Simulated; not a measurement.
# InSb: how settings move the results, part 2 of 4

Aim, for InSb: relax the cell with several choices of k mesh.

DFT PBE, scalar-relativistic, plane waves, PAW. Earlier steps stand in the parts before.

## Step 5: Relaxation, k mesh: 2×2×2

Contents of input.yaml:

```yaml
crystal:
  lattice:
    - [2.312547475, -4.002622895, 0.0]
    - [2.312547475, 4.002622895, 0.0]
    - [0.0, 0.0, 7.6162979]
  atoms:
    - { symbol: In, position: [0.33188154, 0.66811846, 0.48814893] }
    - { symbol: In, position: [0.66811846, 0.33188154, 0.98814893] }
    - { symbol: Sb, position: [0.33449833, 0.66550167, 0.86185107] }
    - { symbol: Sb, position: [0.66550167, 0.33449833, 0.36185107] }
basis:
  ecutwfc: 420
kpoints:
  mp_grid: { grid: [2, 2, 2] }
hamiltonian:
  xc: pbe
scf:
  occupations: { method: gaussian, width: 0.1 }
output:
  forces: true
  stress: true
  eigenvalues: true
relax:
  adjacent_minimum: "off"
  f_tol: 0.01
  max_steps: 60
  cell: { stress_tol: 0.05 }
```

Command:

```console
$ dft run input.yaml --threads 1 --pin off --max-ram 2560MiB --backend cpu --events-out ev --progress --plain --runs-dir out
```

Output:

```text
Warning: RAYON_NUM_THREADS=1 ignored (pool sized by the plan → 1); use --threads N
Engine: dft, x86_64-unknown-linux-gnu
Pseudopotentials: kind: paw
Pseudopotential: In, paw, valence charge 13, recommended cutoff 420 eV (normal), In.paw
Pseudopotential: Sb, paw, valence charge 15, recommended cutoff 420 eV (normal), Sb.paw
Functional definition: PBE
  parameter kappa = 0.804
  parameter beta = 0.06672455060314922
  exchange = pbe_x(kappa = kappa, mu = beta*pi^2/3)
  correlation = pbe_c(beta = beta)
Crystal: 4 atoms, lattice volume = 140.997 Å³
Basis set: ecut = 420 eV, 2779 PW (Γ), exchange–correlation on 64×64×108 points (8 copies of the dense FFT grid, shifted against one another)
Bands: 34, of which v1, the nominal top of the filled ones, is band 28 counted from 1 (27 counted from 0)
Symmetry: 4 space group operations
Space group: Cmc21 (ITA 36), of the structure as read, at distance tolerance 5.2e-5 Å
k-points: 6 of 8
Non-local potential: In, projectors of the file, l = 0: 2, l = 1: 2, l = 2: 2, l = 3: 2
Non-local potential: Sb, projectors of the file, l = 0: 2, l = 1: 2, l = 2: 2, l = 3: 2
PAW form: soft (Blöchl's): semilocal exchange-correlation on the pseudo side does not see the compensation charge
PAW one-centre angular grid: In, 590 points (default); XC on 64 Gauss nodes
PAW one-centre angular grid: Sb, 590 points (default); XC on 64 Gauss nodes
Initial density: superposition of atomic densities (neutral atoms: chi_scale 0, normalization atom), corrected by the library's trained network
Initial wavefunctions: pseudopotential atomic-orbital guess
Functional: x = pbe(κ = 0.804, μ = 0.2195149727645171), c = pbe(β = 0.06672455060314922)
SCF iter   1: F=—  HF=-24163.250502 eV  |F-HF|=—  |Δ(HF+E_count)|=         —  Δρ=5.16e-3  dr2=6.43e-2  ethr=1.77e-3  ⟨swp⟩=6.3  Hψ=868  notcnv=0
preconditioner: auto → LDOS  [metal: Δε(μ)=0.016 eV  Ē_g=12.929 eV  σ=0.100 eV  W_gap=0.09  n_scr=34 (ndim 8)  ℏωp=18.8 eV  f_vac=0.114  D(μ)=3.07/eV (n_scr^D=22)  β→1.0]
SCF iter   2: F=—  HF=-24163.243434 eV  |F-HF|=—  |Δ(HF+E_count)|=   7.07e-3  Δρ=3.66e-3  dr2=2.26e-2  ethr=1.15e-4  ⟨swp⟩=2.0  Hψ=446  notcnv=0  defer=10
SCF iter   3: F=—  HF=-24163.237839 eV  |F-HF|=—  |Δ(HF+E_count)|=   5.60e-3  Δρ=1.31e-3  dr2=3.34e-3  ethr=4.03e-5  ⟨swp⟩=2.0  Hψ=376  notcnv=0  defer=10
SCF iter   4: F=—  HF=-24163.236982 eV  |F-HF|=—  |Δ(HF+E_count)|=   8.57e-4  Δρ=3.65e-4  dr2=2.61e-4  ethr=5.96e-6  ⟨swp⟩=2.2  Hψ=319  notcnv=0  defer=10
SCF iter   5: F=—  HF=-24163.236963 eV  |F-HF|=—  |Δ(HF+E_count)|=   1.87e-5  Δρ=1.01e-4  dr2=1.48e-5  ethr=4.66e-7  ⟨swp⟩=2.0  Hψ=363  notcnv=0  defer=10
SCF iter   6: F=—  HF=-24163.236953 eV  |F-HF|=—  |Δ(HF+E_count)|=   1.01e-5  Δρ=1.96e-5  dr2=3.36e-7  ethr=2.64e-8  ⟨swp⟩=2.0  Hψ=303  notcnv=0  defer=10
SCF iter   7: F=-24163.236954 eV  HF=-24163.236954 eV  |F-HF|=5.33e-9  |Δ(HF+E_count)|=   8.11e-7  Δρ=4.94e-6  dr2=3.23e-8  ethr=1.79e-10  ⟨swp⟩=10.2  Hψ=1082  notcnv=0
SCF 1 converged in 7 iterations: F = -24163.236954 eV  dr2 = 3.23e-8
relax step   1: F+E_penalty+E_count = -24163.23695356 eV  Δ(F+E_penalty+E_count) = +0.000e0 eV  max|allowed force component| = 4.067e-1 eV/Å  Δτ_max = 0.0000 Å  P = +4.673 GPa  Ω = 140.997 Å³  (7 SCF iters, dr2 threshold 1.00e-7 eV, accepted)
Crystal: 4 atoms, lattice volume = 157.642 Å³
Basis set: ecut = 420 eV, 3039 PW (Γ), exchange–correlation on 64×64×108 points (8 copies of the dense FFT grid, shifted against one another)
Initial density: handed on by an earlier stage of this run
Initial wavefunctions: those handed on with the density
iter 1 solved again at ethr=7.50e-5 eV; its pass at ethr=3.10e-3 eV (dr2=4.20e-2 eV) is discarded
SCF iter   1: F=—  HF=-24163.525004 eV  |F-HF|=—  |Δ(HF+E_count)|=         —  Δρ=4.62e-3  dr2=4.09e-2  ethr=7.50e-5  ⟨swp⟩=1.0  Hψ=1184  notcnv=0
preconditioner: auto → LDOS  [insulator: Δε(μ)=0.310 eV  Ē_g=12.635 eV  σ=0.100 eV  W_gap=0.63  n_scr=34 (ndim 8)  ℏωp=17.7 eV  f_vac=0.182  D(μ)=3.83/eV (n_scr^D=22)  ε∞_Penn≈3.0  β→1.0]
SCF iter   2: F=—  HF=-24163.525291 eV  |F-HF|=—  |Δ(HF+E_count)|=   2.87e-4  Δρ=1.58e-3  dr2=6.17e-3  ethr=7.31e-5  ⟨swp⟩=3.0  Hψ=390  notcnv=0
SCF iter   3: F=—  HF=-24163.526404 eV  |F-HF|=—  |Δ(HF+E_count)|=   1.11e-3  Δρ=1.34e-3  dr2=3.33e-3  ethr=1.10e-5  ⟨swp⟩=2.0  Hψ=374  notcnv=0
SCF iter   4: F=—  HF=-24163.525462 eV  |F-HF|=—  |Δ(HF+E_count)|=   9.42e-4  Δρ=2.57e-4  dr2=1.62e-4  ethr=5.95e-6  ⟨swp⟩=2.0  Hψ=372  notcnv=0
SCF iter   5: F=—  HF=-24163.525502 eV  |F-HF|=—  |Δ(HF+E_count)|=   3.93e-5  Δρ=9.67e-5  dr2=2.11e-5  ethr=2.90e-7  ⟨swp⟩=2.0  Hψ=374  notcnv=0
SCF iter   6: F=—  HF=-24163.525502 eV  |F-HF|=—  |Δ(HF+E_count)|=   7.38e-8  Δρ=2.54e-5  dr2=9.77e-7  ethr=3.77e-8  ⟨swp⟩=2.3  Hψ=334  notcnv=0
SCF iter   7: F=-24163.525502 eV  HF=-24163.525503 eV  |F-HF|=2.92e-8  |Δ(HF+E_count)|=   6.77e-7  Δρ=7.59e-6  dr2=1.34e-7  ethr=7.14e-10  ⟨swp⟩=7.0  Hψ=909  notcnv=0
SCF 2 converged in 7 iterations: F = -24163.525502 eV  dr2 = 1.34e-7
relax step   2: F+E_penalty+E_count = -24163.52550249 eV  Δ(F+E_penalty+E_count) = -2.885e-1 eV  max|allowed force component| = 3.181e-1 eV/Å  Δτ_max = 0.0355 Å  P = +0.408 GPa  Ω = 157.642 Å³  energy of the carried Pulay correction = -3.116e-3 eV  (7 SCF iters, dr2 threshold 4.00e-7 eV, accepted)
Crystal: 4 atoms, lattice volume = 160.319 Å³
Basis set: ecut = 420 eV, 3091 PW (Γ), exchange–correlation on 64×64×108 points (8 copies of the dense FFT grid, shifted against one another)
iter 1 solved again at ethr=4.64e-5 eV; its pass at ethr=3.10e-3 eV (dr2=2.60e-2 eV) is discarded
SCF iter   1: F=—  HF=-24163.667460 eV  |F-HF|=—  |Δ(HF+E_count)|=         —  Δρ=3.62e-3  dr2=2.51e-2  ethr=4.64e-5  ⟨swp⟩=1.7  Hψ=1174  notcnv=0
preconditioner: auto → LDOS  [insulator: Δε(μ)=0.473 eV  Ē_g=12.669 eV  σ=0.100 eV  W_gap=0.54  n_scr=34 (ndim 8)  ℏωp=17.6 eV  f_vac=0.157  D(μ)=3.72/eV (n_scr^D=22)  ε∞_Penn≈2.9  β→1.0]
SCF iter   2: F=—  HF=-24163.666983 eV  |F-HF|=—  |Δ(HF+E_count)|=   4.76e-4  Δρ=2.58e-3  dr2=1.32e-2  ethr=4.48e-5  ⟨swp⟩=2.0  Hψ=408  notcnv=0
SCF iter   3: F=—  HF=-24163.662945 eV  |F-HF|=—  |Δ(HF+E_count)|=   4.04e-3  Δρ=6.62e-4  dr2=1.06e-3  ethr=2.37e-5  ⟨swp⟩=2.0  Hψ=374  notcnv=0
SCF iter   4: F=—  HF=-24163.662775 eV  |F-HF|=—  |Δ(HF+E_count)|=   1.69e-4  Δρ=1.68e-4  dr2=6.15e-5  ethr=1.89e-6  ⟨swp⟩=2.2  Hψ=336  notcnv=0
SCF iter   5: F=—  HF=-24163.662758 eV  |F-HF|=—  |Δ(HF+E_count)|=   1.72e-5  Δρ=5.48e-5  dr2=4.73e-6  ethr=1.10e-7  ⟨swp⟩=2.0  Hψ=312  notcnv=0
SCF iter   6: F=-24163.662759 eV  HF=-24163.662758 eV  |F-HF|=2.32e-7  |Δ(HF+E_count)|=   1.23e-7  Δρ=1.20e-5  dr2=1.84e-7  ethr=7.14e-10  ⟨swp⟩=5.8  Hψ=1045  notcnv=0
SCF 3 converged in 6 iterations: F = -24163.662759 eV  dr2 = 1.84e-7
relax step   3: F+E_penalty+E_count = -24163.66275868 eV  Δ(F+E_penalty+E_count) = -1.373e-1 eV  max|allowed force component| = 3.443e-1 eV/Å  Δτ_max = 0.0650 Å  P = -0.154 GPa  Ω = 160.319 Å³  energy of the carried Pulay correction = -3.585e-3 eV  (6 SCF iters, dr2 threshold 4.00e-7 eV, accepted)
[... from here on, the SCF cycles and remarks between the steps are left out ...]
relax step   4: F+E_penalty+E_count = -24163.73714292 eV  Δ(F+E_penalty+E_count) = -7.438e-2 eV  max|allowed force component| = 1.264e-2 eV/Å  Δτ_max = 0.0956 Å  P = -0.477 GPa  Ω = 159.547 Å³  energy of the carried Pulay correction = -3.451e-3 eV  (6 SCF iters, dr2 threshold 4.00e-7 eV, accepted)
relax step   5: F+E_penalty+E_count = -24163.74049992 eV  Δ(F+E_penalty+E_count) = -3.357e-3 eV  max|allowed force component| = 8.947e-2 eV/Å  Δτ_max = 0.0068 Å  P = +0.002 GPa  Ω = 157.187 Å³  energy of the carried Pulay correction = -3.036e-3 eV  (5 SCF iters, dr2 threshold 4.00e-7 eV, accepted)
relax step   6: F+E_penalty+E_count = -24163.74265582 eV  Δ(F+E_penalty+E_count) = -2.156e-3 eV  max|allowed force component| = 2.726e-2 eV/Å  Δτ_max = 0.0137 Å  P = -0.031 GPa  Ω = 157.465 Å³  energy of the carried Pulay correction = -3.085e-3 eV  (5 SCF iters, dr2 threshold 4.00e-7 eV, accepted)
relax step   7: F+E_penalty+E_count = -24163.74457058 eV  Δ(F+E_penalty+E_count) = -1.915e-3 eV  max|allowed force component| = 4.951e-2 eV/Å  Δτ_max = 0.0337 Å  P = -0.011 GPa  Ω = 157.282 Å³  energy of the carried Pulay correction = -3.053e-3 eV  (6 SCF iters, dr2 threshold 4.65e-8 eV, accepted)
relax step   8: F+E_penalty+E_count = -24163.74889031 eV  Δ(F+E_penalty+E_count) = -4.320e-3 eV  max|allowed force component| = 6.277e-2 eV/Å  Δτ_max = 0.0489 Å  P = -0.008 GPa  Ω = 157.000 Å³  energy of the carried Pulay correction = -3.002e-3 eV  (6 SCF iters, dr2 threshold 1.53e-7 eV, accepted)
relax step   9: F+E_penalty+E_count = -24163.76455638 eV  Δ(F+E_penalty+E_count) = -1.567e-2 eV  max|allowed force component| = 7.120e-2 eV/Å  Δτ_max = 0.1710 Å  P = -0.139 GPa  Ω = 155.960 Å³  energy of the carried Pulay correction = -2.817e-3 eV  (6 SCF iters, dr2 threshold 2.46e-7 eV, accepted)
relax step  10: F+E_penalty+E_count = -24163.79464672 eV  Δ(F+E_penalty+E_count) = -3.009e-2 eV  max|allowed force component| = 2.051e-1 eV/Å  Δτ_max = 0.1966 Å  P = -0.360 GPa  Ω = 153.621 Å³  energy of the carried Pulay correction = -2.395e-3 eV  (7 SCF iters, dr2 threshold 4.00e-7 eV, accepted)
relax step  11: F+E_penalty+E_count = -24163.89485904 eV  Δ(F+E_penalty+E_count) = -1.002e-1 eV  max|allowed force component| = 3.226e-1 eV/Å  Δτ_max = 0.1979 Å  P = -0.974 GPa  Ω = 150.912 Å³  energy of the carried Pulay correction = -1.899e-3 eV  (7 SCF iters, dr2 threshold 4.00e-7 eV, accepted)
relax step  12: F+E_penalty+E_count = -24164.24810455 eV  Δ(F+E_penalty+E_count) = -3.532e-1 eV  max|allowed force component| = 6.245e-1 eV/Å  Δτ_max = 0.1089 Å  P = -2.069 GPa  Ω = 146.371 Å³  energy of the carried Pulay correction = -1.045e-3 eV  (7 SCF iters, dr2 threshold 4.00e-7 eV, accepted)
relax step  13: F+E_penalty+E_count = -24164.73049358 eV  Δ(F+E_penalty+E_count) = -4.824e-1 eV  max|allowed force component| = 3.349e-1 eV/Å  Δτ_max = 0.0790 Å  P = -1.967 GPa  Ω = 139.731 Å³  energy of the carried Pulay correction = +2.520e-4 eV  (6 SCF iters, dr2 threshold 4.00e-7 eV, accepted)
relax step  14: F+E_penalty+E_count = -24165.15904742 eV  Δ(F+E_penalty+E_count) = -4.286e-1 eV  max|allowed force component| = 4.606e-1 eV/Å  Δτ_max = 0.0798 Å  P = -1.453 GPa  Ω = 132.843 Å³  energy of the carried Pulay correction = +1.665e-3 eV  (5 SCF iters, dr2 threshold 4.00e-7 eV, accepted)
relax step  15: F+E_penalty+E_count = -24165.38897707 eV  Δ(F+E_penalty+E_count) = -2.299e-1 eV  max|allowed force component| = 4.973e-1 eV/Å  Δτ_max = 0.0860 Å  P = +0.573 GPa  Ω = 124.849 Å³  energy of the carried Pulay correction = +3.396e-3 eV  (6 SCF iters, dr2 threshold 4.00e-7 eV, accepted)
relax step  16: F+E_penalty+E_count = -24165.23354048 eV  Δ(F+E_penalty+E_count) = +1.554e-1 eV  max|allowed force component| = 1.065e0 eV/Å  Δτ_max = 0.1937 Å  P = -0.609 GPa  Ω = 124.607 Å³  energy of the carried Pulay correction = +3.450e-3 eV  (7 SCF iters, dr2 threshold 4.00e-7 eV, rejected (line search))
relax step  17: F+E_penalty+E_count = -24165.44877798 eV  Δ(F+E_penalty+E_count) = -5.980e-2 eV  max|allowed force component| = 1.908e-1 eV/Å  Δτ_max = 0.0928 Å  P = -0.223 GPa  Ω = 125.380 Å³  energy of the carried Pulay correction = +3.278e-3 eV  (10 SCF iters, accepted)
relax step  18: F+E_penalty+E_count = -24165.47784779 eV  Δ(F+E_penalty+E_count) = -2.907e-2 eV  max|allowed force component| = 3.958e-2 eV/Å  Δτ_max = 0.0675 Å  P = +0.224 GPa  Ω = 124.208 Å³  energy of the carried Pulay correction = +3.539e-3 eV  (5 SCF iters, dr2 threshold 4.00e-7 eV, accepted)
relax step  19: F+E_penalty+E_count = -24165.47822541 eV  Δ(F+E_penalty+E_count) = -3.776e-4 eV  max|allowed force component| = 2.575e-2 eV/Å  Δτ_max = 0.0097 Å  P = -0.225 GPa  Ω = 124.962 Å³  energy of the carried Pulay correction = +3.371e-3 eV  (4 SCF iters, dr2 threshold 4.00e-7 eV, accepted)
relax step  20: F+E_penalty+E_count = -24165.47972697 eV  Δ(F+E_penalty+E_count) = -1.502e-3 eV  max|allowed force component| = 2.074e-3 eV/Å  Δτ_max = 0.0055 Å  P = +0.005 GPa  Ω = 124.527 Å³  energy of the carried Pulay correction = +3.468e-3 eV  (4 SCF iters, dr2 threshold 4.00e-7 eV, accepted)
relax step  21: F+E_penalty+E_count = -24165.50681890 eV  Δ(F+E_penalty+E_count) = -2.709e-2 eV  max|allowed force component| = 3.347e-3 eV/Å  Δτ_max = 0.0000 Å  P = +0.449 GPa  Ω = 124.527 Å³  stress off target by 1.14e0 GPa  SCF on the basis re-selected at this cell (its energy is not comparable with the rows above)  (7 SCF iters)
relax step  22: F+E_penalty+E_count = -24165.51001514 eV  Δ(F+E_penalty+E_count) = -3.196e-3 eV  max|allowed force component| = 1.015e-2 eV/Å  Δτ_max = 0.0063 Å  P = +0.099 GPa  Ω = 125.278 Å³  energy of the carried Pulay correction = -1.657e-4 eV  (4 SCF iters, dr2 threshold 4.00e-7 eV, accepted)
relax step  23: F+E_penalty+E_count = -24165.51019764 eV  Δ(F+E_penalty+E_count) = -1.825e-4 eV  max|allowed force component| = 4.978e-3 eV/Å  Δτ_max = 0.0039 Å  P = -0.013 GPa  Ω = 125.504 Å³  energy of the carried Pulay correction = -2.151e-4 eV  (4 SCF iters, dr2 threshold 1.54e-7 eV, accepted)
iter 1 solved again at ethr=5.73e-7 eV; its pass at ethr=3.10e-3 eV (dr2=3.21e-4 eV) is discarded
SCF iter   1: F=—  HF=-24165.510391 eV  |F-HF|=—  |Δ(HF+E_count)|=         —  Δρ=1.29e-5  dr2=4.59e-8  ethr=5.73e-7  ⟨swp⟩=3.0  Hψ=1395  notcnv=0
eigensolver tolerance schedule: the retry pair's looser diagonalisation over-reported the residual by 6991.45 of it (diagonalisation noise at an unbounded share of the residual, at the tolerance the schedule requests for it); recorded, not acted on — ethr = c·dr2/N_el stays at c = 1.0e-1
SCF iter   2: F=—  HF=-24165.510382 eV  |F-HF|=—  |Δ(HF+E_count)|=   8.94e-6  Δρ=5.86e-6  dr2=1.12e-8  ethr=8.20e-11  ⟨swp⟩=3.2  Hψ=509  notcnv=0
SCF iter   3: F=—  HF=-24165.510382 eV  |F-HF|=—  |Δ(HF+E_count)|=   7.24e-8  Δρ=1.98e-6  dr2=2.06e-9  ethr=2.00e-11  ⟨swp⟩=2.0  Hψ=237  notcnv=0
SCF iter   4: F=—  HF=-24165.510382 eV  |F-HF|=—  |Δ(HF+E_count)|=   7.73e-9  Δρ=2.84e-7  dr2=1.56e-10  ethr=3.68e-12  ⟨swp⟩=2.0  Hψ=252  notcnv=0
SCF iter   5: F=-24165.510382 eV  HF=-24165.510382 eV  |F-HF|=0.00e0  |Δ(HF+E_count)|=  2.26e-10  Δρ=8.68e-8  dr2=9.79e-12  ethr=1.00e-12  ⟨swp⟩=5.7  Hψ=757  notcnv=0
SCF 24 converged in 5 iterations: F = -24165.510382 eV  dr2 = 9.79e-12
relax step  24: F+E_penalty+E_count = -24165.51038219 eV  Δ(F+E_penalty+E_count) = -1.846e-4 eV  max|allowed force component| = 4.993e-3 eV/Å  Δτ_max = 0.0000 Å  P = -0.013 GPa  Ω = 125.504 Å³  stress off target by 3.18e-2 GPa  SCF on the basis re-selected at this cell (its energy is not comparable with the rows above)  (5 SCF iters)
basis re-selected at this cell: Δ(F+E_penalty+E_count) = -1.846e-4 eV, ΔP = -0.001 GPa vs the last step (what re-selecting the basis moved, of the pressure what is left beyond the Pulay correction that the steps carried, after the strain that the cell walked since its last selection, with what the two solves' SCF thresholds leave and, on support functions, any second-order correction that the steps lacked; it is no measure of the basis error at this ecutwfc). This SCF's stress stands 3.18e-2 GPa from its target on what of the cell is left free (relax.cell.stress_tol is 5.00e-2 GPa) and its largest allowed force component is 4.99e-3 eV/Å (relax.f_tol is 1.00e-2 eV/Å): within both
SCF converged after 5 iterations
Free energy (F): -24165.510382 eV
Harris-Foulkes:  -24165.510382 eV  (|F-HF|=0.00e0)
Internal energy: -24165.510382 eV  (E = F + TS)
E sigma→0 (E₀):  -24165.510382 eV
Fermi energy:    8.181722 eV
--- Per-component energies (eV) ---
  E_band       = -469.780779
  E_kinetic    = 895.239953
  E_local      = -5978.687205  (includes V_loc(G=0)·N_el)
  E_nonlocal   = 1457.221638
  E_hartree    = 2568.585508
  E_xc         = -707.701759
  E_vxc        = -391.042133  (∫ρ·V_xc dr)
  E_paw        = -17456.814706  (= ΣΔE_a)
  E_vpaw       = -1589.684081  (= ΣTr[D̂ρ^β])
  E_aug_tail   = 0.000048  (compensation charges beyond the density's cutoff)
  E_ewald      = -4943.353859
  E_smearing   = -0.000000  (= −TS)
  E_closure    = 0.000000  (closes the sum)
  Σ components = -24165.510382   (vs F -24165.510382, Δ=0.00e0)
--- Forces (eV/Å), atoms counted from 1 ---
  atom   1  In     0.00000000     0.00128056    -0.00147118
  atom   2  In     0.00000000    -0.00128056    -0.00147118
  atom   3  Sb     0.00000000     0.00499318     0.00147117
  atom   4  Sb     0.00000000    -0.00499318     0.00147117
  max |Σ_I F_I| component: 9.69e-9 eV/Å
--- Stress (GPa, compression-positive) ---
        0.003025       0.000000      -0.000000
        0.000000      -0.011600       0.000000
       -0.000000       0.000000      -0.031801
  P = ⅓ Tr σ = -0.0135 GPa (-0.135 kbar)
--- Band table (eV; the first three rows and the last of 6) ---
  k-point 0: bands = ["-20.5474", "-20.5143", "-20.5111", "-20.4878", "-20.4727", "-20.4721", "-20.4653", "-20.4650", "-20.4640", "-20.4592", "-6.1780", "-6.1027", "-6.0823", "-6.0766", "-6.0675", "-6.0639", "-6.0482", "-6.0397", "-6.0208", "-5.9426", "-2.7756", "0.8477", "4.4875", "4.6859", "4.8417", "5.6785", "6.4369", "8.5861", "9.2747", "9.4434", "10.5115", "10.7480", "11.6921", "12.7701"]
  k-point 1: bands = ["-20.5371", "-20.5371", "-20.4857", "-20.4857", "-20.4841", "-20.4841", "-20.4615", "-20.4615", "-20.4609", "-20.4609", "-6.1410", "-6.1410", "-6.0706", "-6.0706", "-6.0504", "-6.0504", "-6.0418", "-6.0418", "-6.0068", "-6.0068", "-1.4387", "-1.4387", "4.8631", "4.8631", "6.2885", "6.2885", "6.4309", "6.4309", "8.9844", "8.9844", "11.0992", "11.0992", "11.5330", "11.5330"]
  k-point 2: bands = ["-20.5469", "-20.5138", "-20.5108", "-20.4887", "-20.4738", "-20.4722", "-20.4657", "-20.4643", "-20.4637", "-20.4583", "-6.1107", "-6.0979", "-6.0790", "-6.0757", "-6.0671", "-6.0574", "-6.0519", "-6.0439", "-6.0044", "-6.0033", "-2.0720", "-0.1569", "2.9569", "3.8092", "5.2899", "6.8107", "6.8530", "7.5734", "10.2310", "10.4254", "11.1310", "11.5647", "11.8531", "12.3897"]
  k-point 5: bands = ["-20.5369", "-20.5369", "-20.4853", "-20.4853", "-20.4822", "-20.4822", "-20.4624", "-20.4624", "-20.4621", "-20.4621", "-6.1589", "-6.1589", "-6.0607", "-6.0607", "-6.0507", "-6.0507", "-6.0401", "-6.0401", "-6.0091", "-6.0091", "-0.7793", "-0.7793", "2.5465", "2.5465", "5.6745", "5.6745", "6.5677", "6.5677", "11.0288", "11.0288", "12.8927", "12.8927", "13.5332", "13.5332"]
--- Relaxed structure (22 steps of the walk, 21 accepted, 2 SCFs on fresh bases) ---
  F+E_penalty+E_count = -24165.51038219 eV   max|allowed force component| = 4.993e-3 eV/Å   (the final SCF, on the basis selected at the relaxed cell)
  cell:  # Å, volume = 125.5039 Å³
    - [2.7876794197647037, -4.339804104798733, 1.4570915915759148e-17]
    - [2.7876794197647037, 4.339804104798733, 1.4570915915758957e-17]
    - [4.798882509007617e-17, -1.8302409233107996e-31, 5.186976883950615]
  atoms:
    - { symbol: In, position: [0.21142182500919976, 0.7885781749908003, 0.4250565453619659] }
    - { symbol: In, position: [0.7885781749908003, 0.21142182500919976, 0.9250565453619661] }
    - { symbol: Sb, position: [0.3943636050213158, 0.6056363949786845, 0.924943454638034] }
    - { symbol: Sb, position: [0.6056363949786845, 0.3943636050213158, 0.4249434546380341] }
```

It took 24 s on 1 thread of Intel Xeon 6975P-C (Granite Rapids), shared host; peak memory 0.42 GiB.

The steps of the relaxation:

```csv
step,energy from step 1 (eV/cell),largest force component (eV/Å),pressure (GPa),volume (Å³)
1,0.0000,0.4067,4.67,141.00
2,-0.2885,0.3181,0.41,157.64
3,-0.4258,0.3443,-0.15,160.32
4,-0.5002,0.0126,-0.48,159.55
5,-0.5035,0.0895,0.00,157.19
6,-0.5057,0.0273,-0.03,157.46
7,-0.5076,0.0495,-0.01,157.28
8,-0.5119,0.0628,-0.01,157.00
9,-0.5276,0.0712,-0.14,155.96
10,-0.5577,0.2051,-0.36,153.62
11,-0.6579,0.3226,-0.97,150.91
12,-1.0112,0.6245,-2.07,146.37
13,-1.4935,0.3349,-1.97,139.73
14,-1.9221,0.4606,-1.45,132.84
15,-2.1520,0.4973,0.57,124.85
16,-1.9966,1.0646,-0.61,124.61
17,-2.2118,0.1908,-0.22,125.38
18,-2.2409,0.0396,0.22,124.21
19,-2.2413,0.0258,-0.22,124.96
20,-2.2428,0.0021,0.01,124.53
21,-2.2699,0.0033,0.45,124.53
22,-2.2731,0.0101,0.10,125.28
23,-2.2732,0.0050,-0.01,125.50
24,-2.2734,0.0050,-0.01,125.50
```

Step 1 is the start. Steps 21, 24 each repeat the geometry before them on a plane-wave basis chosen anew, so the energy can jump there without any move. Step 16 was tried and not accepted.

Lengths and angles in the start's conventional setting:

|  | before | after | change |
| --- | --- | --- | --- |
| a (Å) | 4.625 | 5.575 | +20.5 % |
| b (Å) | 8.005 | 8.680 | +8.4 % |
| c (Å) | 7.616 | 5.187 | -31.9 % |
| volume (Å³/atom) | 35.25 | 31.38 | -11.0 % |
| shortest distance (Å) | 2.837 | 2.935 | +3.5 % |
| space group (0.01 Å) | Cmc2_1 | Cmcm | changed |

The run keeps the 4 symmetry operations of the start, so it could not have lowered the symmetry.

Read-out: -6041.3776 eV/atom at zero smearing, volume 31.38 Å³/atom and no gap on the mesh.

(Continued in part 3 of 4.)
